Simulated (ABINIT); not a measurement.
GdO: single point with PBEsol

GdO:

```
Gd O
1.0
     0.00000    2.70000    2.70000
     2.70000    0.00000    2.70000
     2.70000    2.70000    0.00000
Gd O
1 1
Direct
  0.00000 0.00000 0.00000
  0.75000 0.75000 0.75000
```

```json
{
  "Program": "ABINIT 10.8.3 (patched build)",
  "Task": "single point",
  "Functional": "PBEsol",
  "Potentials or basis": "JTH PAW PBE v2.0",
  "Cutoff": "626 eV",
  "k mesh": "9 × 9 × 9",
  "Occupations": "fermi-dirac, width 0.05 eV",
  "Spin": "collinear spin, ferromagnetic start",
  "Starting moments": "[7.0, 0.0] μB",
  "Fine-grid cutoff": "1224.51 eV"
}
```

```json
{
 "Pressure": "-4.8 GPa",
 "Band gap on the k mesh": "none (metal or under the smearing width)",
 "Net moment": "0.08 μB per cell",
 "Site moments": "Gd +0.43; O -0.02 μB",
 "Valence electrons inside the program's atomic spheres": "Gd 15.59; O 4.51"
}
```

Levels at points of the mesh, in eV from the Fermi level:
Spin up:
```tsv
k point	band 10	band 11	band 12	band 13	band 14	band 15
(0.00, 0.00, 0.00)	-1.25	-1.25	-1.25	-0.34	0.33	0.33
```
Spin down:
| k point | band 9 | band 10 | band 11 | band 12 | band 13 | band 14 | band 15 | band 16 |
| --- | --- | --- | --- | --- | --- | --- | --- | --- |
| (0.00, 0.00, 0.00) | -2.02 | -1.05 | -1.05 | -1.05 | 0.29 | 0.29 | 0.29 | 0.90 |

Wall time 6.4 min on 1 thread of Arm Neoverse V1 (shared host), peak memory 0.2 GiB.

Caveat: the PAW data sets were made with another functional, which shifts forces and pressure a little; spin-orbit coupling is left out, which moves the levels of the heavy elements; the moment fell far below its start of 7 μB, so a state of higher moment may lie lower in energy; without U or exact exchange the f levels are misplaced, which can close gaps and shift moments and volumes. With open d or f shells a metallic result of PBEsol can be an artefact of self-interaction; +U or a hybrid may open a gap.
